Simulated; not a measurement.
**CH₄AlI: a few dozen steps of dynamics**

Aim: follow CH₄AlI for 50 steps with a Nosé-Hoover thermostat (500 K) and see how far bonds stretch and how energy moves between motion and potential.

Computed with an electronic-structure code, Gaussian basis. Level: BLYP/def2-SVP.

## 1. The geometry

The geometry comes from an earlier relaxation with PBE0-D4 in a triple-zeta def2 set; it is a stationary point, not always the lowest conformer. I takes the def2 core potential; no spin-orbit term is included.

7 atoms, charge 0, spin multiplicity 1.

Atoms are counted from 1 here; the program's logs count them from 0.

Bond lengths: Al1–C2 1.962 Å, Al1–I3 2.828 Å, Al1–H4 1.582 Å, Al1–H5 1.582 Å, C2–I3 2.197 Å, C2–H6 1.087 Å, C2–H7 1.087 Å. Angles: C2–Al1–I3 50.7°, C2–Al1–H4 117.7°, C2–Al1–H5 117.8°, I3–Al1–H4 108.7°, I3–Al1–H5 108.7°, H4–Al1–H5 124.4°, Al1–C2–I3 85.5°, Al1–C2–H6 121.6°, Al1–C2–H7 121.6°, I3–C2–H6 104.6°, I3–C2–H7 104.5°, H6–C2–H7 111.2°, Al1–I3–C2 43.8°.

## 2. Dynamics

Input file in.yaml:

```yaml
crystal:
  periodic: [false, false, false]
  atoms:
    - {symbol: Al, position_ang: [-0.773874, 0.164212, -0.721402]}
    - {symbol: C, position_ang: [0.854913, 0.157910, 0.371818]}
    - {symbol: I, position_ang: [-0.120678, -1.449917, 1.506866]}
    - {symbol: H, position_ang: [-0.793391, -0.743834, -2.017132]}
    - {symbol: H, position_ang: [-1.936097, 1.154683, -0.306713]}
    - {symbol: H, position_ang: [1.049505, 0.933528, 1.108629]}
    - {symbol: H, position_ang: [1.780824, -0.284583, 0.012235]}
basis:
  gaussian: {orbitals: def2-SVP}
hamiltonian: {xc: {name: BLYP}}
md: {timestep: 0.5 fs, n_steps: 50, ensemble: nvt_nose_hoover, temperature: 500, initial_velocities: maxwell_boltzmann, seed: 637}
```

Run with:

```console
dft run in.yaml --threads 2 --pin off --events-out ev --progress --plain --max-ram 4352MiB
```

What it wrote:

```text
Functional definition: BLYP
  name "BLYP"
  cite "Becke, Phys. Rev. A 38, 3098 (1988) doi:10.1103/PhysRevA.38.3098"
  cite "Lee, Yang & Parr, Phys. Rev. B 37, 785 (1988) doi:10.1103/PhysRevB.37.785"
  parameter beta = 0.0042
  parameter a = 0.04918
  parameter b = 0.132
  parameter c = 0.2533
  parameter d = 0.349
  exchange = b88_x(beta = beta)
  correlation = lyp_c(a = a, b = b, c = c, d = d)
899 factors; their error is unknown
mean field evaluation 1: about -15784.0094 eV, gradient 6.1e1 eV
mean field evaluation 2: about -15759.7515 eV, gradient 9.7e1 eV
mean field evaluation 4: about -15794.2321 eV, gradient 5.1e0 eV
mean field evaluation 8: about -15794.3040 eV, gradient 1.5e-1 eV
mean field evaluation 16: about -15794.3040 eV, gradient 1.9e-5 eV
mean field -15794.30402568 eV, -580.4299671801 hartree, gradient 1.9e-5 eV, S^2 0.000000; 0 other end points of the search recorded, 0 dependent functions left out
the calculation of the forces begins
reference -15794.30435430 eV, -580.4299792565 hartree; 24, 24 occupied and 54, 54 virtual orbitals, 899 factors
md step     0: t =     0.00 fs  T =   500.0 K  F+E_penalty+E_count = -15794.30402568 eV  E_kin = 0.323150 eV  conserved = -15793.98087569 eV  (26 SCF iters)
these checks for a lower state are left out or cut short: starts, cluster_reference, orbital_swaps, neighbouring_geometries, increment
899 factors; their error is unknown
mean field -15794.29197415 eV, -580.4295242945 hartree, gradient 2.3e-5 eV, S^2 0.000000; 0 other end points of the search recorded, 0 dependent functions left out
the calculation of the forces begins
reference -15794.29230265 eV, -580.4295363664 hartree; 24, 24 occupied and 54, 54 virtual orbitals, 899 factors
md step     1: t =     0.50 fs  T =   481.5 K  F+E_penalty+E_count = -15794.29197415 eV  E_kin = 0.311192 eV  conserved = -15793.98078200 eV  (28 SCF iters)
these checks for a lower state are left out or cut short: starts, cluster_reference, orbital_swaps, neighbouring_geometries, increment
899 factors; their error is unknown
mean field -15794.27251680 eV, -580.4288092499 hartree, gradient 2.3e-5 eV, S^2 0.000000; 0 other end points of the search recorded, 0 dependent functions left out
the calculation of the forces begins
reference -15794.27284520 eV, -580.4288213185 hartree; 24, 24 occupied and 54, 54 virtual orbitals, 899 factors
md step     2: t =     1.00 fs  T =   451.7 K  F+E_penalty+E_count = -15794.27251680 eV  E_kin = 0.291906 eV  conserved = -15793.98061165 eV  (27 SCF iters)
[... from here on, the SCF cycles and remarks between the steps are left out ...]
md step     3: t =     1.50 fs  T =   414.8 K  F+E_penalty+E_count = -15794.24851677 eV  E_kin = 0.268110 eV  conserved = -15793.98040937 eV  (27 SCF iters)
md step     4: t =     2.00 fs  T =   376.1 K  F+E_penalty+E_count = -15794.22331185 eV  E_kin = 0.243095 eV  conserved = -15793.98022312 eV  (28 SCF iters)
md step     5: t =     2.50 fs  T =   340.2 K  F+E_penalty+E_count = -15794.19996242 eV  E_kin = 0.219891 eV  conserved = -15793.98008463 eV  (27 SCF iters)
md step     6: t =     3.00 fs  T =   310.7 K  F+E_penalty+E_count = -15794.18076182 eV  E_kin = 0.200784 eV  conserved = -15793.98000060 eV  (27 SCF iters)
md step     7: t =     3.50 fs  T =   289.6 K  F+E_penalty+E_count = -15794.16710397 eV  E_kin = 0.187172 eV  conserved = -15793.97996596 eV  (27 SCF iters)
md step     8: t =     4.00 fs  T =   277.9 K  F+E_penalty+E_count = -15794.15955132 eV  E_kin = 0.179626 eV  conserved = -15793.97997548 eV  (28 SCF iters)
md step     9: t =     4.50 fs  T =   275.4 K  F+E_penalty+E_count = -15794.15792783 eV  E_kin = 0.177971 eV  conserved = -15793.98002574 eV  (28 SCF iters)
md step    10: t =     5.00 fs  T =   280.6 K  F+E_penalty+E_count = -15794.16139124 eV  E_kin = 0.181373 eV  conserved = -15793.98011010 eV  (28 SCF iters)
md step    11: t =     5.50 fs  T =   291.6 K  F+E_penalty+E_count = -15794.16854775 eV  E_kin = 0.188452 eV  conserved = -15793.98021487 eV  (27 SCF iters)
md step    12: t =     6.00 fs  T =   305.6 K  F+E_penalty+E_count = -15794.17766276 eV  E_kin = 0.197493 eV  conserved = -15793.98032217 eV  (28 SCF iters)
md step    13: t =     6.50 fs  T =   319.8 K  F+E_penalty+E_count = -15794.18693784 eV  E_kin = 0.206715 eV  conserved = -15793.98041353 eV  (27 SCF iters)
md step    14: t =     7.00 fs  T =   331.9 K  F+E_penalty+E_count = -15794.19478039 eV  E_kin = 0.214537 eV  conserved = -15793.98047851 eV  (27 SCF iters)
md step    15: t =     7.50 fs  T =   340.0 K  F+E_penalty+E_count = -15794.19998009 eV  E_kin = 0.219750 eV  conserved = -15793.98051409 eV  (29 SCF iters)
md step    16: t =     8.00 fs  T =   342.9 K  F+E_penalty+E_count = -15794.20177266 eV  E_kin = 0.221586 eV  conserved = -15793.98052421 eV  (29 SCF iters)
md step    17: t =     8.50 fs  T =   339.9 K  F+E_penalty+E_count = -15794.19980445 eV  E_kin = 0.219683 eV  conserved = -15793.98051552 eV  (29 SCF iters)
md step    18: t =     9.00 fs  T =   331.1 K  F+E_penalty+E_count = -15794.19405192 eV  E_kin = 0.214012 eV  conserved = -15793.98049308 eV  (26 SCF iters)
md step    19: t =     9.50 fs  T =   316.9 K  F+E_penalty+E_count = -15794.18476392 eV  E_kin = 0.204823 eV  conserved = -15793.98045553 eV  (29 SCF iters)
md step    20: t =    10.00 fs  T =   298.1 K  F+E_penalty+E_count = -15794.17249345 eV  E_kin = 0.192676 eV  conserved = -15793.98039337 eV  (28 SCF iters)
md step    21: t =    10.50 fs  T =   276.3 K  F+E_penalty+E_count = -15794.15824000 eV  E_kin = 0.178584 eV  conserved = -15793.98029348 eV  (28 SCF iters)
md step    22: t =    11.00 fs  T =   254.0 K  F+E_penalty+E_count = -15794.14362638 eV  E_kin = 0.164172 eV  conserved = -15793.98015172 eV  (28 SCF iters)
md step    23: t =    11.50 fs  T =   234.7 K  F+E_penalty+E_count = -15794.13092347 eV  E_kin = 0.151693 eV  conserved = -15793.97998719 eV  (28 SCF iters)
md step    24: t =    12.00 fs  T =   222.3 K  F+E_penalty+E_count = -15794.12272269 eV  E_kin = 0.143694 eV  conserved = -15793.97984495 eV  (29 SCF iters)
md step    25: t =    12.50 fs  T =   220.2 K  F+E_penalty+E_count = -15794.12123209 eV  E_kin = 0.142332 eV  conserved = -15793.97977837 eV  (28 SCF iters)
md step    26: t =    13.00 fs  T =   229.9 K  F+E_penalty+E_count = -15794.12747026 eV  E_kin = 0.148597 eV  conserved = -15793.97981781 eV  (28 SCF iters)
md step    27: t =    13.50 fs  T =   250.5 K  F+E_penalty+E_count = -15794.14081422 eV  E_kin = 0.161885 eV  conserved = -15793.97995019 eV  (28 SCF iters)
md step    28: t =    14.00 fs  T =   278.8 K  F+E_penalty+E_count = -15794.15919970 eV  E_kin = 0.180182 eV  conserved = -15793.98012585 eV  (28 SCF iters)
md step    29: t =    14.50 fs  T =   310.7 K  F+E_penalty+E_count = -15794.17986872 eV  E_kin = 0.200791 eV  conserved = -15793.98028821 eV  (28 SCF iters)
md step    30: t =    15.00 fs  T =   342.2 K  F+E_penalty+E_count = -15794.20023512 eV  E_kin = 0.221160 eV  conserved = -15793.98040203 eV  (28 SCF iters)
md step    31: t =    15.50 fs  T =   370.5 K  F+E_penalty+E_count = -15794.21844751 eV  E_kin = 0.239443 eV  conserved = -15793.98046281 eV  (28 SCF iters)
md step    32: t =    16.00 fs  T =   393.9 K  F+E_penalty+E_count = -15794.23349389 eV  E_kin = 0.254609 eV  conserved = -15793.98048780 eV  (29 SCF iters)
md step    33: t =    16.50 fs  T =   411.9 K  F+E_penalty+E_count = -15794.24496591 eV  E_kin = 0.266224 eV  conserved = -15793.98049950 eV  (28 SCF iters)
md step    34: t =    17.00 fs  T =   424.2 K  F+E_penalty+E_count = -15794.25272140 eV  E_kin = 0.274128 eV  conserved = -15793.98051361 eV  (28 SCF iters)
md step    35: t =    17.50 fs  T =   430.4 K  F+E_penalty+E_count = -15794.25664193 eV  E_kin = 0.278199 eV  conserved = -15793.98053231 eV  (28 SCF iters)
md step    36: t =    18.00 fs  T =   430.6 K  F+E_penalty+E_count = -15794.25658168 eV  E_kin = 0.278298 eV  conserved = -15793.98054626 eV  (28 SCF iters)
md step    37: t =    18.50 fs  T =   424.5 K  F+E_penalty+E_count = -15794.25249031 eV  E_kin = 0.274385 eV  conserved = -15793.98054061 eV  (26 SCF iters)
md step    38: t =    19.00 fs  T =   412.7 K  F+E_penalty+E_count = -15794.24462081 eV  E_kin = 0.266726 eV  conserved = -15793.98050271 eV  (28 SCF iters)
md step    39: t =    19.50 fs  T =   396.2 K  F+E_penalty+E_count = -15794.23370399 eV  E_kin = 0.256051 eV  conserved = -15793.98042911 eV  (29 SCF iters)
md step    40: t =    20.00 fs  T =   376.9 K  F+E_penalty+E_count = -15794.22099178 eV  E_kin = 0.243602 eV  conserved = -15793.98032918 eV  (28 SCF iters)
md step    41: t =    20.50 fs  T =   357.4 K  F+E_penalty+E_count = -15794.20813095 eV  E_kin = 0.231011 eV  conserved = -15793.98021850 eV  (27 SCF iters)
md step    42: t =    21.00 fs  T =   340.5 K  F+E_penalty+E_count = -15794.19693083 eV  E_kin = 0.220070 eV  conserved = -15793.98011331 eV  (29 SCF iters)
md step    43: t =    21.50 fs  T =   328.8 K  F+E_penalty+E_count = -15794.18912510 eV  E_kin = 0.212506 eV  conserved = -15793.98002385 eV  (28 SCF iters)
md step    44: t =    22.00 fs  T =   324.6 K  F+E_penalty+E_count = -15794.18620519 eV  E_kin = 0.209804 eV  conserved = -15793.97995731 eV  (28 SCF iters)
md step    45: t =    22.50 fs  T =   329.7 K  F+E_penalty+E_count = -15794.18928118 eV  E_kin = 0.213066 eV  conserved = -15793.97992719 eV  (29 SCF iters)
md step    46: t =    23.00 fs  T =   344.7 K  F+E_penalty+E_count = -15794.19883922 eV  E_kin = 0.222757 eV  conserved = -15793.97995845 eV  (28 SCF iters)
md step    47: t =    23.50 fs  T =   368.7 K  F+E_penalty+E_count = -15794.21434229 eV  E_kin = 0.238320 eV  conserved = -15793.98007568 eV  (28 SCF iters)
md step    48: t =    24.00 fs  T =   398.9 K  F+E_penalty+E_count = -15794.23386539 eV  E_kin = 0.257835 eV  conserved = -15793.98027849 eV  (29 SCF iters)
md step    49: t =    24.50 fs  T =   430.2 K  F+E_penalty+E_count = -15794.25412863 eV  E_kin = 0.278066 eV  conserved = -15793.98052385 eV  (28 SCF iters)
these checks for a lower state are left out or cut short: starts, cluster_reference, orbital_swaps, neighbouring_geometries, increment
899 factors; their error is unknown
mean field -15794.27115592 eV, -580.4287592385 hartree, gradient 2.3e-5 eV, S^2 0.000000; 0 other end points of the search recorded, 0 dependent functions left out
the calculation of the forces begins
reference -15794.27148905 eV, -580.4287714809 hartree; 24, 24 occupied and 54, 54 virtual orbitals, 899 factors
899 factors; their error is unknown
mean field evaluation 416: about -15794.2712 eV, gradient 1.3e-2 eV
mean field -15794.27115592 eV, -580.4287592385 hartree, gradient 2.3e-5 eV, S^2 0.000000; 1 other end points of the search recorded, 0 dependent functions left out
the calculation of the forces begins
reference -15794.27148905 eV, -580.4287714809 hartree; 24, 24 occupied and 54, 54 virtual orbitals, 899 factors
md step    50: t =    25.00 fs  T =   456.6 K  F+E_penalty+E_count = -15794.27115592 eV  E_kin = 0.295106 eV  conserved = -15793.98074129 eV  (26 SCF iters)
Total energy: -15794.27148905 eV, -580.4287714809 hartree
Atom 0 at    -0.797463     0.248258    -0.845961 Å, force     0.675766    -0.151209     0.028263 eV/Å
Atom 1 at     0.854952     0.181941     0.327226 Å, force    -0.322926    -0.545076    -1.330761 eV/Å
Atom 2 at    -0.115457    -1.474052     1.541029 Å, force     0.181714     0.146641    -0.046873 eV/Å
Atom 3 at    -0.814063    -0.387345    -2.330589 Å, force    -0.019075     0.017713     0.315782 eV/Å
Atom 4 at    -1.943271     1.109050    -0.208470 Å, force    -0.301188     0.147115    -0.004287 eV/Å
Atom 5 at     1.004459     1.051552     0.954054 Å, force     0.114109     0.409215     0.797886 eV/Å
Atom 6 at     1.827291    -0.210993    -0.053536 Å, force    -0.328400    -0.024399     0.239991 eV/Å
Dipole moment:     0.217534     0.097536     0.011445 e Å
```

It took 30 s on 2 threads of Intel Xeon 6975P-C, shared host.

## 3. Frames and traces

Every 4 steps, with energies from the start:

| time (fs) | T (K) | potential (meV) | conserved (meV) | Al1–H5 (Å) |
| --- | --- | --- | --- | --- |
| 0.0 | 500 | 0.0 | 0.00 | 1.582 |
| 2.0 | 376 | 80.7 | 0.65 | 1.504 |
| 4.0 | 278 | 144.5 | 0.90 | 1.477 |
| 6.0 | 306 | 126.4 | 0.55 | 1.518 |
| 8.0 | 343 | 102.3 | 0.35 | 1.601 |
| 10.0 | 298 | 131.5 | 0.48 | 1.680 |
| 12.0 | 222 | 181.3 | 1.03 | 1.722 |
| 14.0 | 279 | 144.8 | 0.75 | 1.714 |
| 16.0 | 394 | 70.5 | 0.39 | 1.659 |
| 18.0 | 431 | 47.4 | 0.33 | 1.575 |
| 20.0 | 377 | 83.0 | 0.55 | 1.502 |
| 22.0 | 325 | 117.8 | 0.92 | 1.481 |
| 24.0 | 399 | 70.2 | 0.60 | 1.528 |

Positions (Å) and forces (eV/Å) at 25.0 fs:

```xyz
7

Al   -0.797    0.248   -0.846    0.676   -0.151    0.028
C     0.855    0.182    0.327   -0.323   -0.545   -1.331
I    -0.115   -1.474    1.541    0.182    0.147   -0.047
H    -0.814   -0.387   -2.331   -0.019    0.018    0.316
H    -1.943    1.109   -0.208   -0.301    0.147   -0.004
H     1.004    1.052    0.954    0.114    0.409    0.798
H     1.827   -0.211   -0.054   -0.328   -0.024    0.240
```

## 4. What came out

| quantity | value |
| --- | --- |
| length | 50 steps of 0.5 fs |
| temperature, first and last frame | 500, 457 K |
| temperature, second half | mean 361 K, from 220 to 457 K |
| swing of the potential | 183 meV |
| largest change of the conserved energy | 1.10 meV |
| range of Al1–H5 | 1.477 to 1.725 Å |

From 500 K at the start the temperature swings between 220 and 500 K: with 7 atoms it has no steady value yet; starting near a minimum, about half of the kinetic energy flows into the potential. The conserved energy moves by 1.10 meV, 0.6 % of the potential's swing, so the step is short enough for this stretch. Al1–H5 swings most, by 0.25 Å; no bond breaks. A run of 25 fs gives no averages.
